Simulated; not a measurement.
# GaAg3 (Pm-3m): relaxation of cell and ions, by script

What cell does GaAg3 (Pm-3m) relax to? The task is a relaxation of cell and ions, for GaAg3 (Pm-3m).

All numbers are computed with an electronic-structure code through its Python package. Level of theory: DFT LDA, plane waves, PAW.

### 1 The structure

The structure is cubic, space group Pm-3m (No. 221). Conventional cell: a = 4.081 Å, b = 4.081 Å, c = 4.081 Å, α = 90.00°, β = 90.00°, γ = 90.00°. Ga (site symmetry m-3m) is surrounded by 12 Ag at 2.89 Å. Ag (site symmetry 4/mmm) is surrounded by 4 Ga at 2.89 Å and 8 Ag at 2.89 Å.

Input file POSCAR_gaag3:

```text
GaAg3
1.0
   4.08129539    0.00000000    0.00000000
   0.00000000    4.08129539    0.00000000
   0.00000000    0.00000000    4.08129539
Ga Ag
1 3
Direct
   0.00000000    0.00000000    0.00000000
   0.50000000    0.00000000    0.50000000
   0.00000000    0.50000000    0.50000000
   0.50000000    0.50000000    0.00000000
```

### 2 The script

File gaag3_vcrelax.py:

```python
"""Variable-cell relaxation of GaAg3."""

import dft as az
from ase import Atoms
from ase.io import read
from ase.io import write
from ase.neighborlist import neighbor_list
import numpy as np
from pymatgen.core import Structure

def edges_and_angles(cell):
    cell = np.asarray(cell)
    a, b, c = np.linalg.norm(cell, axis=1)
    cosines = cell[1] @ cell[2] / (b * c), cell[0] @ cell[2] / (a * c), cell[0] @ cell[1] / (a * b)
    return (a, b, c, *np.degrees(np.arccos(cosines)))


def main() -> None:
    atoms = read("POSCAR_gaag3", format="vasp")
    xtal = az.Crystal.from_ase(atoms)

    # a pressure is positive in compression
    job = xtal.calculation()
    job = job.eigensolver("davidson")
    job = job.occupations("Fermi-Dirac", width=0.1)
    job = job.mixing("msr1").scf(tolerance=1e-09)
    job = job.functional("lda")
    job = job.basis(39 * az.Ry)
    job = job.kpoints(mesh=(6, 6, 6), shift=0.5)
    job = job.relax(pressure=-2, stress_tolerance=0.01)
    steps = []


    def follow(event):
        if event["event"] != "relax_step":
            return
        row = event["data"]
        steps.append(row)
        print(f"step {row['step']:3d}  E = {row['lagrangian_ev']:.5f} eV  largest force component = {row['allowed_force_max_ev_ang']:.4f} eV/A  P = {row['pressure_gpa']:.3f} GPa")


    outcome = job.session().plan(threads=1).execute(on_event=follow)
    rep = outcome.report

    first, last = steps[0], steps[-1]
    symbols = [site.symbol for site in outcome.lattice.sites]
    print(f"energy gained {first['lagrangian_ev'] - last['lagrangian_ev']:.4f} eV in {len(steps) - 1} steps")
    for label, vectors in (("before", first["cell_ang"]), ("after", outcome.lattice.cell_ang)):
        print(label, "a b c (A) {:.4f} {:.4f} {:.4f}  angles {:.2f} {:.2f} {:.2f}".format(*edges_and_angles(vectors)), f" V = {abs(np.linalg.det(vectors)):.3f} A^3")
    print("final stress xx yy zz (GPa, compression positive):", np.round(np.diag(rep["stress_gpa"]), 3) + 0.0)

    relaxed = Atoms(symbols, positions=[site.position_ang for site in outcome.lattice.sites], cell=outcome.lattice.cell_ang, pbc=True)
    write("relaxed.extxyz", relaxed, format="extxyz")

    final = Atoms(symbols, positions=last["positions_ang"], cell=outcome.lattice.cell_ang, pbc=True)
    i, j, d = neighbor_list("ijd", final, 4.5)
    print("neighbours within 1.2 times the shortest distance of each atom (A)")
    for atom in range(len(final)):
        near = [m for m in np.argsort(d) if i[m] == atom]
        shell = [m for m in near if d[m] < 1.2 * d[near[0]]]
        print(f"{symbols[atom]}{atom} ({len(shell)}):", ", ".join(f"{symbols[j[m]]} {d[m]:.3f}" for m in shell))

    print("atom   start x y z (A)              end x y z (A)")
    for symbol, a, b in zip(symbols, first["positions_ang"], last["positions_ang"]):
        print(f"{symbol:3s}", " ".join(f"{v:8.4f}" for v in a), "  ", " ".join(f"{v:8.4f}" for v in b))

    print("relaxed fractional positions")
    for site in outcome.lattice.sites:
        print(f"  {site.symbol:2s}", " ".join(f"{v % 1:8.5f}" for v in np.round(site.position_frac, 5)))

    energy = rep["free_energy_ev"]
    print("GaAg3: {:.6f} eV = {:.6f} Ry = {:.6f} Ha".format(energy, energy / 13.605693, energy / 27.211386))
    print("Fermi level {:.4f} eV, {} k-points, {} symmetry operations".format(rep["fermi_energy_ev"], rep["n_kpoints"], rep["n_symmetry_ops"]))

    final = Structure(outcome.lattice.cell_ang, [s.symbol for s in outcome.lattice.sites], [s.position_frac for s in outcome.lattice.sites])
    distances = np.array([n.nn_distance for shell in final.get_all_neighbors(5.0) for n in shell])
    values, counts = np.unique(distances.round(2), return_counts=True)
    print("distance (A)  neighbours per atom")
    for value, count in list(zip(values, counts))[:14]:
        print(f"{value:10.2f} {count / len(final):10.2f}")


if __name__ == "__main__":
    main()
```

### 3 What the engine is handed

The package turns the script's settings into the engine's input:

```yaml
crystal:
  lattice:
    - [4.08129539, 0.0, 0.0]
    - [0.0, 4.08129539, 0.0]
    - [0.0, 0.0, 4.08129539]
  atoms:
    - { symbol: Ga, position: [0.0, 0.0, 0.0] }
    - { symbol: Ag, position: [0.5, 0.0, 0.5] }
    - { symbol: Ag, position: [0.0, 0.5, 0.5] }
    - { symbol: Ag, position: [0.5, 0.5, 0.0] }
basis:
  ecutwfc: 530.622031796766
kpoints:
  mp_grid:
    grid: [6, 6, 6]
    shift: [0.5, 0.5, 0.5]
hamiltonian:
  xc: lda
scf:
  convergence:
    dr2_threshold: 1.0e-09
  mixing:
    algorithm: msr1
  occupations:
    method: fermi_dirac
    width: 0.1
  eigensolver:
    kind: davidson
relax:
  cell:
    p_target: -2.0
    stress_tol: 0.01
```

### 4 The run

On the command line:

```console
> python gaag3_vcrelax.py
```

The log of the run:

```text
DeckWarning: relax.cell: scf.convergence.dr2_threshold = 1e-9 eV is looser than the 1.6e-11 eV advised for a relaxation that steers and ends on the stress (1e-10 eV for each atom of the cell: 4, times the square of relax.cell.stress_tol = 0.01 GPa over its default 0.05). What an SCF threshold leaves in a stress goes as its square root, and in the free energy as the threshold itself, and one threshold admits the most on a small cell: of the crystals measured, under no hybrid functional and no lock of the moments, on runs that ended without the residual-converged pass, on stresses that held no estimate of that error, the worst erred by over 100 MPa in a component at 1e-7 eV an atom and by [...]
step   1  E = -26081.39472 eV  largest force component = 0.0000 eV/A  P = -7.387 GPa
step   2  E = -26081.49140 eV  largest force component = 0.0000 eV/A  P = 4.069 GPa
step   3  E = -26081.50110 eV  largest force component = 0.0000 eV/A  P = -2.725 GPa
step   4  E = -26081.50718 eV  largest force component = 0.0000 eV/A  P = -2.016 GPa
step   5  E = -26081.50729 eV  largest force component = 0.0000 eV/A  P = -2.000 GPa
step   6  E = -26081.50717 eV  largest force component = 0.0000 eV/A  P = -1.997 GPa
energy gained 0.1124 eV in 5 steps
before a b c (A) 4.0813 4.0813 4.0813  angles 90.00 90.00 90.00  V = 67.982 A^3
after a b c (A) 4.0060 4.0060 4.0060  angles 90.00 90.00 90.00  V = 64.287 A^3
final stress xx yy zz (GPa, compression positive): [-1.997 -1.997 -1.997]
neighbours within 1.2 times the shortest distance of each atom (A)
Ga0 (12): Ag 2.833, Ag 2.833, Ag 2.833, Ag 2.833, Ag 2.833, Ag 2.833, Ag 2.833, Ag 2.833, Ag 2.833, Ag 2.833, Ag 2.833, Ag 2.833
Ag1 (12): Ag 2.833, Ga 2.833, Ga 2.833, Ag 2.833, Ag 2.833, Ag 2.833, Ag 2.833, Ag 2.833, Ag 2.833, Ag 2.833, Ga 2.833, Ga 2.833
Ag2 (12): Ga 2.833, Ag 2.833, Ag 2.833, Ag 2.833, Ag 2.833, Ga 2.833, Ag 2.833, Ag 2.833, Ag 2.833, Ga 2.833, Ga 2.833, Ag 2.833
Ag3 (12): Ag 2.833, Ga 2.833, Ga 2.833, Ag 2.833, Ga 2.833, Ag 2.833, Ga 2.833, Ag 2.833, Ag 2.833, Ag 2.833, Ag 2.833, Ag 2.833
atom   start x y z (A)              end x y z (A)
Ga    0.0000   0.0000   0.0000      0.0000   0.0000  -0.0000
Ag    2.0406   0.0000   2.0406      2.0030   0.0000   2.0030
Ag    0.0000   2.0406   2.0406      0.0000   2.0030   2.0030
Ag    2.0406   2.0406   0.0000      2.0030   2.0030  -0.0000
relaxed fractional positions
  Ga  0.00000  0.00000  0.00000
  Ag  0.50000  0.00000  0.50000
  Ag  0.00000  0.50000  0.50000
  Ag  0.50000  0.50000  0.00000
GaAg3: -26081.507167 eV = -1916.955437 Ry = -958.477718 Ha
Fermi level 16.7967 eV, 10 k-points, 48 symmetry operations
distance (A)  neighbours per atom
      2.83      12.00
      4.01       6.00
      4.91      24.00
```

(Warnings from the package without file and line, shortened.)

Wall time 4.4 s (1 thread of AMD EPYC 9R05 (Zen 5), shared host); peak memory 0.48 GiB.

relaxed.extxyz, as written:

```xyz
4
Lattice="4.005961469954942 1.629517288883888e-33 -2.2419028258882663e-34 1.629517288883888e-33 4.005961469954942 0.0 -2.2419028258882663e-34 0.0 4.005961469954942" Properties=species:S:1:pos:R:3 pbc="T T T"
Ga       0.00000000       0.00000000      -0.00000000
Ag       2.00298073       0.00000000       2.00298073
Ag       0.00000000       2.00298073       2.00298073
Ag       2.00298073       2.00298073      -0.00000000
```

Lines on the test bed's own set-up are left out of the output.

### 5 The run's own record

The report of the run holds:

```
                                                                  item         value
                                                     SCF cycles in all            41
                                                       k-points solved            10
                                                           plane waves          1791
                                                                 bands            42
                                                     valence electrons            70
                                                      free energy (eV)  -26081.50717
                                                      Fermi level (eV)        16.797
lowest empty less highest filled level on the mesh, by band count (eV)        -2.899
                              pressure (GPa; positive when compressed)         -2.00
```

### 6 How the relaxation went

Step by step:

| step | energy from step 1 (eV/cell) | largest force component (eV/Å) | pressure (GPa) | volume (Å³) |
| --- | --- | --- | --- | --- |
| 1 | 0.0000 | 0.0000 | -7.39 | 67.98 |
| 2 | -0.0967 | 0.0000 | 4.07 | 61.37 |
| 3 | -0.1064 | 0.0000 | -2.73 | 64.70 |
| 4 | -0.1125 | 0.0000 | -2.02 | 64.30 |
| 5 | -0.1126 | 0.0000 | -2.00 | 64.29 |
| 6 | -0.1124 | 0.0000 | -2.00 | 64.29 |

Step 1 is the start. Step 6 repeats the geometry before it on a plane-wave basis chosen anew for that cell, so its energy need not be comparable with the rows above.

«Before» is this run's own start.

|  | before | after | change |
| --- | --- | --- | --- |
| a (Å) | 4.081 | 4.006 | -1.8 % |
| b (Å) | 4.081 | 4.006 | -1.8 % |
| c (Å) | 4.081 | 4.006 | -1.8 % |
| volume (Å³/atom) | 17.00 | 16.07 | -5.4 % |
| shortest distance (Å) | 2.886 | 2.833 | -1.8 % |
| space group (0.01 Å) | Pm-3m | Pm-3m | same |

The run keeps the 48 symmetry operations of the start, so it could not have lowered the symmetry.

Under a set pressure the enthalpy E + pV is minimised, so E itself may rise.

### 7 Results

```
                    quantity                                                                      value
                 free energy                                        -26081.5072 eV (-6520.3768 eV/atom)
     moves of the relaxation                                                                          4
last largest force component                                                                0.0000 eV/Å
   relaxed conventional cell  a = 4.006 Å, b = 4.006 Å, c = 4.006 Å, α = 90.00°, β = 90.00°, γ = 90.00°
      space group at the end                                                                      Pm-3m
```

The volume shrank by 5.4 % over 4 moves under the -2 GPa asked, and the space group stayed Pm-3m. Reading the output:
- Forces vanish by symmetry, so the ions can't move, and the end may be a saddle.
- Part of the cell is held or a pressure is applied, so the end point needn't be the zero-pressure lattice.
- At a fixed pressure a relaxation lowers the enthalpy F + PV, while F alone can rise.
- The mesh is modest for a metal, so energies can be off by several to tens of meV an atom and pressures by half a GPa or more; differences at equal mesh fare better.
- Only differences from the Fermi energy are physical; the zero of the scale is a convention.
- Energies along a relaxation are free energies. Rows at an unchanged volume are solved on a plane-wave basis chosen afresh for that cell, so the energy jumps there and such rows are no steps of the walk.
- Symmetry holds the cell in this phase, whether or not it is the stable one at this pressure.
- The structure comes from a database of computed cells and needn't be a stable or known phase.
